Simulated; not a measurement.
# SrCo2As2 (I4/mmm): from the first guess to the electronic structure, part 2 of 2

What volume does SrCo2As2 (I4/mmm) take, and is it a metal or an insulator at this level? The pressure is brought towards zero step by step, and the electronic structure follows.

DFT LDA, scalar-relativistic, plane waves, PAW.

## Step 4: Bands and density of states at the final cell

Input file input.yaml:

```yaml
crystal:
  lattice:
    - [-1.90932, 1.90932, 5.7838519807]
    - [1.90932, -1.90932, 5.7838519807]
    - [1.90932, 1.90932, -5.7838519807]
  atoms:
    - { symbol: Sr, position: [0.0, 0.0, 0.0] }
    - { symbol: Co, position: [0.75, 0.25, 0.5], spin: 0.31 }
    - { symbol: Co, position: [0.25, 0.75, 0.5], spin: 0.31 }
    - { symbol: As, position: [0.356730582, 0.356730582, 0.0] }
    - { symbol: As, position: [0.643269418, 0.643269418, 0.0] }
basis:
  ecutwfc: 420
  ecutrho_ratio: 4
kpoints:
  mp_grid: { grid: [14, 14, 14] }
  band_path:
    path:
      - [[0.0, 0.0, 0.0], [0.0, 0.0, 0.5], [0.25, 0.25, 0.25], [0.0, 0.5, 0.0], [0.0, 0.0, 0.0], [0.5, 0.5, -0.5], [0.27724351, 0.72275649, -0.27724351]]
      - [[-0.27724351, 0.27724351, 0.27724351], [0.0, 0.0, 0.0]]
      - [[0.0, 0.0, 0.5], [-0.05448703, 0.05448703, 0.5]]
      - [[0.5, 0.5, -0.05448703], [0.5, 0.5, -0.5]]
    npoints: 14
hamiltonian:
  xc: lda
scf:
  occupations: { method: gaussian, width: 0.05 }
  lower_state_search: "off"
  n_extra_bands: 24
output:
  forces: true
  stress: true
  eigenvalues: true
  populations: true
  dos: { projected: true, de: 0.02, nscf_kmesh: { grid: [21, 21, 21] } }
  bader: true
magnetization:
  spin_polarized: true
checkpoint:
  read: start.run
  write: ck
  compress: false
  write_wavefunctions: false
  write_every: 100000
```

It reads its starting density from start.run, saved by an earlier run on this cell.

Command:

```console
$ dft run input.yaml --threads 2 --pin off --max-ram 5120MiB --backend cpu --events-out ev --progress --plain --runs-dir out
```

The log of the run:

```text
Warning: checkpoint.read: spin seed differs: saved dfd2ebe54849…, current f141ddc6563a…; the loaded state replaces the seed-built initial guess (but the starting_ns of a DFT+U solve that opens without the state's occupation matrices), so the run may converge into the producing seed's basin, or, where the symmetry group that follows from this deck's starting moments and starting_ns does not hold the saved magnetisation, lose that magnetisation at its first build. Where atoms have moved since the state was saved, this difference can also decide whether moments are moved with them. A self-consistent run of this deck without the state starts from its starting moments and, under a DFT+U term, its starting_ns
Warning: RAYON_NUM_THREADS=2 ignored (pool sized by the plan → 2); use --threads N
basis.fft_grid_basis auto: the FFT boxes are laid along the combinations [[1, 0, 1], [0, 1, 1], [0, 0, 1]] of the cell's own vectors, 3.819, 3.819 and 6.383 Å long. The dense box has 27×27×45 points. Along the cell's own vectors, as sized, it would have 45×45×45, 2.78 times as many. Of the 16 symmetry operations that the crystal satisfies within crystal.symmetry.tolerance (time reversal apart; of a slab, those that keep its plane) the dense box along the cell's own vectors carries 16, and the one as laid loses 12 of those. basis.fft_grid_basis: typed keeps the cell's own vectors: state it where this run's energies or levels are differenced outside the engine with another run's, or held beside a run that keeps those vectors.
scf.n_extra_bands = 24 over 37 filled bands (N_el = 74.0): the run solves 61 bands
Engine: dft, aarch64-unknown-linux-gnu
Pseudopotentials: kind: paw
Pseudopotential: Sr, paw, valence charge 10, recommended cutoff 420 eV (normal), Sr.paw
Pseudopotential: Co, paw, valence charge 17, recommended cutoff 420 eV (normal), Co.paw
Pseudopotential: As, paw, valence charge 15, recommended cutoff 420 eV (normal), As.paw
Functional definition: SPW92
  exchange = slater_x
  correlation = pw_c
Crystal: 5 atoms, lattice volume = 84.340 Å³
Basis set: ecut = 420 eV, 1639 PW (Γ), FFT grids on a1+a3, a2+a3, a3
Bands: 61, of which v1, the nominal top of the filled ones, is band 37 counted from 1 (36 counted from 0)
Symmetry: 16 space group operations
Space group: I4/mmm (ITA 139), of the structure as read, at distance tolerance 4.4e-5 Å
Magnetic group: BNS 139.531 (UNI 1191), of the structure as read, at distance tolerance 4.4e-5 Å
k-points: 244 of 2744
Non-local potential: Sr, projectors of the file, l = 0: 3, l = 1: 2, l = 2: 2
Non-local potential: Co, projectors of the file, l = 0: 3, l = 1: 2, l = 2: 3, l = 3: 1
Non-local potential: As, projectors of the file, l = 0: 2, l = 1: 2, l = 2: 3, l = 3: 1
PAW form: soft (Blöchl's): semilocal exchange-correlation on the pseudo side does not see the compensation charge
PAW frozen core: Sr, regenerated for the run's functional, and the local potential with it (the file was generated under x = pbe(κ = 0.804, μ = 0.2195149727645171), c = pbe(β = 0.06672455060314922))
PAW frozen core: Co, regenerated for the run's functional, and the local potential with it (the file was generated under x = pbe(κ = 0.804, μ = 0.2195149727645171), c = pbe(β = 0.06672455060314922))
PAW frozen core: As, regenerated for the run's functional, and the local potential with it (the file was generated under x = pbe(κ = 0.804, μ = 0.2195149727645171), c = pbe(β = 0.06672455060314922))
PAW one-centre angular grid: Sr, 110 points (default); XC on 64 Gauss nodes
PAW one-centre angular grid: Co, 590 points (default); XC on 64 Gauss nodes
PAW one-centre angular grid: As, 590 points (default); XC on 64 Gauss nodes
Initial density: read from a saved state, or passed on in memory by an earlier SCF of this step, an earlier step, the calling program or the single point that the run made first
Stability of the state it starts from, as read at its close in the collinear treatment: not read negative (Ritz values of 1 − χ₀K, real part plus size of imaginary part, from 1.4 to 2.1, by its mixing steps under the symmetry group of the SCF that read it); its run was given moments
Starting moments: Σ|m| = 0.62 μB on 2 of 5 sites; this step starts from the density that it was given
Initial wavefunctions: pseudopotential atomic-orbital guess
Functional: x = slater, c = lda
iter 1 solved again at ethr=1.55e-5 eV; its pass at ethr=3.10e-3 eV (dr2=1.15e-2 eV) is discarded
SCF iter   1: F=—  HF=-23120.694500 eV  |F-HF|=—  |Δ(HF+E_count)|=         —  Δρ=1.22e-5 (↑1.22e-5 ↓1.19e-5)  dr2=2.10e-7  dr2_m=7.02e-11  M=0.575 μB ∫|m|=0.624 μB  β_m=0.30  ethr=1.55e-5  ⟨swp⟩=5.3  Hψ=194809  notcnv=0  defer=5
eigensolver tolerance schedule: the retry pair's looser diagonalisation over-reported the residual by 54819.00 of it (diagonalisation noise at an unbounded share of the residual, at the tolerance the schedule requests for it); recorded, not acted on — ethr = c·dr2/N_el stays at c = 1.0e-1
preconditioner: auto → Kerker (q_TF=auto, 2.669 Å⁻¹)  [metal: Δε(μ)=0.003 eV  Ē_g=14.909 eV  σ=0.050 eV  W_gap=0.03  n_scr=32 (ndim 8)  ℏωp=24.3 eV  f_vac=0.000  D(μ)=3.93/eV (n_scr^D=32)]
spin=Collinear: Kerker preconditioning applied to the charge; magnetization (m = ρ↑ − ρ↓) channel mixes plain (no charge-response kernel on spin).
SCF iter   2: F=—  HF=-23120.694531 eV  |F-HF|=—  |Δ(HF+E_count)|=   3.17e-5  Δρ=4.97e-6 (↑4.97e-6 ↓4.37e-6)  dr2=3.26e-8  dr2_m=1.13e-10  M=0.575 μB ∫|m|=0.624 μB  β_m=0.26  ethr=1.35e-10  ⟨swp⟩=7.1  Hψ=207497  notcnv=0
SCF iter   3: F=-23120.694531 eV  HF=-23120.694531 eV  |F-HF|=5.79e-9  |Δ(HF+E_count)|=   4.12e-9  Δρ=2.55e-6 (↑2.55e-6 ↓2.47e-6)  dr2=8.93e-9  dr2_m=4.16e-12  M=0.575 μB ∫|m|=0.624 μB  ethr=4.41e-11  ⟨swp⟩=2.0  Hψ=78657  notcnv=0
SCF 1 converged in 3 iterations: F = -23120.694531 eV  dr2 = 8.93e-9
NSCF: frozen V_eff on 130 k-points
NSCF: frozen V_eff on 726 k-points
SCF converged after 3 iterations
Magnetization: 0.5746 μB (37.2873 up, 36.7127 down)
Absolute magnetization: 0.6248 μB (∫|ρ↑−ρ↓|, with the PAW one-centre terms)
Spin contamination: 0.0085 ħ² per cell (⟨S²⟩ above its minimum at these occupations)
Per-site moments (μB) at R_I (Å): [(0.007765007116301593, 1.3068923857585433), (0.2782761832362325, 0.9379100415203209), (0.2782761832362323, 0.9379100415203209), (-0.0006567119425486143, 0.9379100415203211), (-0.0006567119425489457, 0.9379100415203209)]
Free energy (F): -23120.694531 eV
Harris-Foulkes:  -23120.694531 eV  (|F-HF|=5.79e-9)
Internal energy: -23120.689617 eV  (E = F + TS)
E sigma→0 (E₀):  -23120.692074 eV
Entropy (-TS):   -0.004915 eV (-0.983 meV/atom)
Fermi energy:    13.871881 eV
--- Per-component energies (eV) ---
  E_band       = -1053.516186
  E_kinetic    = 1374.357174
  E_local      = -12766.830440  (includes V_loc(G=0)·N_el)
  E_nonlocal   = -195.131807
  E_hartree    = 5926.858211
  E_xc         = -649.481844
  E_vxc        = -736.503366  (∫ρ·V_xc dr)
  E_paw        = -9018.041206  (= ΣΔE_a)
  E_vpaw       = -583.122026  (= ΣTr[D̂ρ^β])
  E_aug_tail   = 0.000117  (compensation charges beyond the density's cutoff)
  E_ewald      = -7797.700918
  E_core_change = 5.281097  (= ΣΔE_core)
  E_smearing   = -0.004915  (= −TS)
  E_closure    = -0.000000  (closes the sum)
  Σ components = -23120.694531   (vs F -23120.694531, Δ=0.00e0)
--- Forces (eV/Å), atoms counted from 1 ---
  atom   1  Sr     0.00000000     0.00000000     0.00000000
  atom   2  Co     0.00000000     0.00000000     0.00000000
  atom   3  Co     0.00000000     0.00000000     0.00000000
  atom   4  As     0.00000000     0.00000000     0.00067886
  atom   5  As     0.00000000     0.00000000    -0.00067886
  max |Σ_I F_I| component: 1.63e-19 eV/Å
--- Stress (GPa, compression-positive) ---
        0.000958       0.000000       0.000000
        0.000000       0.000958      -0.000000
       -0.000000       0.000000       0.000574
  P = ⅓ Tr σ = 0.0008 GPa (0.008 kbar)
--- Band table (eV; the first three rows and the last of 488) ---
  k-point 0 ↑: bands = ["-80.4359", "-80.4220", "-44.2624", "-44.2624", "-44.1902", "-44.1902", "-44.0293", "-44.0133", "-21.9372", "-21.9372", "-21.9369", "-21.9369", "-21.9268", "-21.9265", "-21.9237", "-21.9215", "-21.9106", "-21.9083", "-21.3392", "-3.5178", "-3.3547", "-3.3547", "0.5869", "2.7877", "7.7232", "9.7239", "9.9217", "9.9217", "10.5941", "10.7715", "10.7715", "12.2880", "12.3027", "12.8961", "13.0640", "13.0640", "13.4091", "14.4130", "16.0263", "16.0263", "16.8762", "17.1232", "18.4524", "18.5454", "18.8283", "19.1179", "19.6397", "19.6397", "22.6030", "23.6098", "23.6098", "23.9391", "23.9391", "24.0349", "26.1803", "26.1803", "26.4513", "26.8791", "27.3467", "28.1112", "28.1125"]
  k-point 1 ↑: bands = ["-80.4355", "-80.4223", "-44.2629", "-44.2585", "-44.1943", "-44.1899", "-44.0289", "-44.0137", "-21.9377", "-21.9372", "-21.9371", "-21.9369", "-21.9267", "-21.9262", "-21.9236", "-21.9214", "-21.9107", "-21.9084", "-21.3364", "-3.5076", "-3.3860", "-3.3716", "0.6830", "2.7742", "7.8303", "9.7599", "9.7661", "9.9402", "10.5341", "10.6536", "10.7888", "12.2973", "12.3049", "12.8403", "12.8981", "12.9734", "13.5465", "14.2895", "15.4389", "16.2945", "16.9671", "17.3642", "18.5186", "18.8234", "18.8993", "19.3255", "19.5781", "20.1111", "22.4622", "22.7217", "22.9182", "23.6412", "23.7953", "24.0384", "26.5906", "26.6777", "26.7854", "27.5490", "27.9563", "28.4677", "29.0727"]
  k-point 2 ↑: bands = ["-80.4346", "-80.4233", "-44.2641", "-44.2476", "-44.2056", "-44.1889", "-44.0277", "-44.0147", "-21.9390", "-21.9376", "-21.9374", "-21.9368", "-21.9266", "-21.9255", "-21.9233", "-21.9212", "-21.9107", "-21.9086", "-21.3287", "-3.4801", "-3.4631", "-3.4186", "0.9469", "2.7443", "8.1023", "9.3967", "9.8906", "9.9576", "9.9943", "10.7822", "10.8110", "12.2621", "12.3211", "12.6710", "12.6965", "12.7462", "13.6907", "14.0537", "14.7422", "16.6026", "16.9132", "17.6631", "18.5812", "19.0993", "19.3675", "19.7861", "19.8855", "20.6286", "21.6834", "22.1863", "22.2831", "23.2907", "23.7665", "24.2715", "26.7567", "27.3772", "27.5561", "28.5677", "29.4507", "30.1682", "30.4033"]
  k-point 243 ↓: bands = ["-80.1122", "-80.0982", "-43.9196", "-43.9196", "-43.8465", "-43.8465", "-43.7763", "-43.7601", "-21.9390", "-21.9390", "-21.9359", "-21.9359", "-21.9284", "-21.9260", "-21.9228", "-21.9218", "-21.9102", "-21.9081", "-21.3346", "-3.5704", "-3.3475", "-3.3475", "1.2102", "1.9875", "8.5272", "9.7166", "9.9462", "9.9462", "10.8771", "10.8771", "10.9433", "12.2084", "13.0437", "13.1135", "13.4070", "13.4070", "13.8597", "13.9050", "15.1401", "16.1839", "16.1839", "17.1679", "19.0791", "19.0874", "19.7032", "19.8518", "20.0036", "20.0036", "20.4875", "20.5089", "20.5089", "24.6291", "26.4219", "27.9917", "28.2442", "28.2442", "28.6970", "28.6970", "28.9324", "29.2638", "30.1023"]
--- Löwdin populations: 5 sites ---
  site symbol       q [e]    m [muB]
     0     Sr      8.4035     0.0012
     1     Co     16.6578     0.2758
     2     Co     16.6578     0.2758
     3     As     15.6918     0.0138
     4     As     15.6918     0.0138
  spilling = 0.012123 (of n_electrons = 74.000000)
--- Bader charges: 5 sites ---
  site symbol  charge [e]  shift [e]    m [muB]
     0     Sr      1.2734     0.0000     0.0112
     1     Co     -0.0493     0.0055     0.2799
     2     Co     -0.0493     0.0055     0.2799
     3     As     -0.5874     0.0055     0.0018
     4     As     -0.5874     0.0055     0.0018
  estimated error of the sums over rays = 8.4e-4 e
```

Run time: 4.2 min. Hardware: 2 threads of Arm Neoverse V2, shared host; peak memory 3.6 GiB.

Result: volume 16.868 Å³/atom, pressure 0.00 GPa, metallic, moments in the atoms' spheres Co 0.28 μB.

From the band file, the three levels under and over the Fermi level at the path's corners (eV, zero at the Fermi level):

| point | filled | empty |
| --- | --- | --- |
| Γ ↑ | -0.81 -0.81 -0.46 | 0.54 2.15 2.15 |
| X ↑ | -1.21 -0.09 -0.07 | 3.51 4.63 4.78 |
| P ↑ | -1.21 -0.08 -0.08 | 4.10 4.71 4.71 |
| N ↑ | -1.87 -1.62 -1.42 | 0.41 0.54 0.66 |
| M ↑ | -0.64 -0.46 -0.13 | 1.17 2.20 2.20 |
| S ↑ | -1.73 -1.10 -0.03 | 0.49 1.61 1.89 |
| S0 ↑ | -1.73 -1.10 -0.03 | 0.49 1.61 1.89 |
| R ↑ | -1.18 -1.10 -0.07 | 0.00 3.60 4.51 |
| G ↑ | -1.18 -1.10 -0.07 | 0.00 3.60 4.51 |
| Γ ↓ | -0.64 -0.64 -0.01 | 0.56 2.26 2.26 |
| X ↓ | -1.09 -0.99 -0.99 | 0.26 0.28 3.59 |
| P ↓ | -1.16 -0.99 -0.99 | 0.27 0.27 4.15 |
| N ↓ | -1.66 -1.40 -1.24 | 0.53 0.69 0.80 |
| M ↓ | -0.47 -0.47 -0.01 | 0.03 1.27 2.31 |
| S ↓ | -1.56 -1.52 -0.91 | 0.10 0.66 1.73 |
| S0 ↓ | -1.56 -1.52 -0.91 | 0.10 0.66 1.73 |
| R ↓ | -1.02 -0.99 -0.90 | 0.28 0.33 3.67 |
| G ↓ | -1.02 -0.99 -0.90 | 0.28 0.33 3.67 |

Bands that cross the Fermi level on the path (counted from 0), with the number of crossings: 36 ↑: 4, 37 ↑: 6, 38 ↑: 3, 39 ↑: 3, 36 ↓: 16, 37 ↓: 3.

States per cell in windows of 1 eV (zero at the Fermi level), total and by projection:

```csv
from,to,up,down,Co 3d,As 4p
-7,-6,0.01,0.00,0.00,0.01
-6,-5,1.54,1.50,0.51,1.83
-5,-4,1.18,1.08,0.61,1.36
-4,-3,3.21,3.05,2.72,3.23
-3,-2,1.77,1.69,2.96,0.26
-2,-1,3.89,3.60,6.71,0.35
-1,0,1.51,1.73,2.34,0.57
0,1,1.84,2.17,2.21,1.12
1,2,0.85,0.94,0.60,0.74
2,3,0.68,0.69,0.29,0.46
3,4,1.06,1.03,0.18,0.17
4,5,1.98,1.99,0.19,0.19
5,6,1.85,1.87,0.13,0.28
```

The projection uses the shells of the potentials' files: it has no valence p orbitals on Sr, Co, nor d on Sr, so such weight is missing from the shares.

Spin moments on the atoms, as numbers (put along z; the direction is arbitrary without spin–orbit coupling):

| atom | x (μB) | y (μB) | z (μB) |
| --- | --- | --- | --- |
| Sr1 | 0.00 | 0.00 | 0.01 |
| Co2 | 0.00 | 0.00 | 0.28 |
| Co3 | 0.00 | 0.00 | 0.28 |

## Step 5: Outcome

This closing draws on all 2 parts. Changes of volume or cell count from the first structure of part 1.

| quantity | value |
| --- | --- |
| space group | I4/mmm (No. 139) |
| conventional cell | a = 3.819 Å, b = 3.819 Å, c = 11.568 Å, α = 90.00°, β = 90.00°, γ = 90.00° |
| volume | 16.868 Å³/atom |
| pressure | 0.00 GPa |
| gap | none (metal) |
| states at the Fermi level | 3.9 per eV per cell |
| spin moments in spheres | Co 0.28 μB |
| Bader charges | Sr +1.27; Co -0.05; As -0.59 e |

In words: Over the one relaxation shown the cell moved from 18.15 to 16.87 Å³/atom, a change of -7.1 %, where the pressure is zero within 0.01 GPa. Only this one magnetic order is considered here. It comes out metallic; the largest share of the states at the Fermi level is Co 3d (68 % of the projected weight, then As 4p with 26 %). Sr gives up the most charge, +1.27 e by Bader's partition. A measured lattice constant a of SrCo2As2 is 3.955 Å (300 K; “Non-Fermi-liquid behaviors associated with a magnetic quantum-critical point in Sr(Co1-xNix)2As2 single crystals”, 2019, arxiv:1907.08238); the calculated 3.819 Å misses it by -3.4 %. 2 values of this kind are on record (3.9466 to 3.955 Å); this one was drawn at random, those with a stated uncertainty first. The calculation is for 0 K without zero-point motion. A measured lattice constant c of SrCo2As2 is 11.773 Å (quoted in “KCo2As2: A New Portal for the Physics of High-Purity Metals”, 2022, arxiv:2201.10325); the calculated 11.568 Å misses it by -1.7 %. 3 values of this kind are on record (11.773 to 11.801 Å); this one was drawn at random among those near their median, those with a stated uncertainty first.
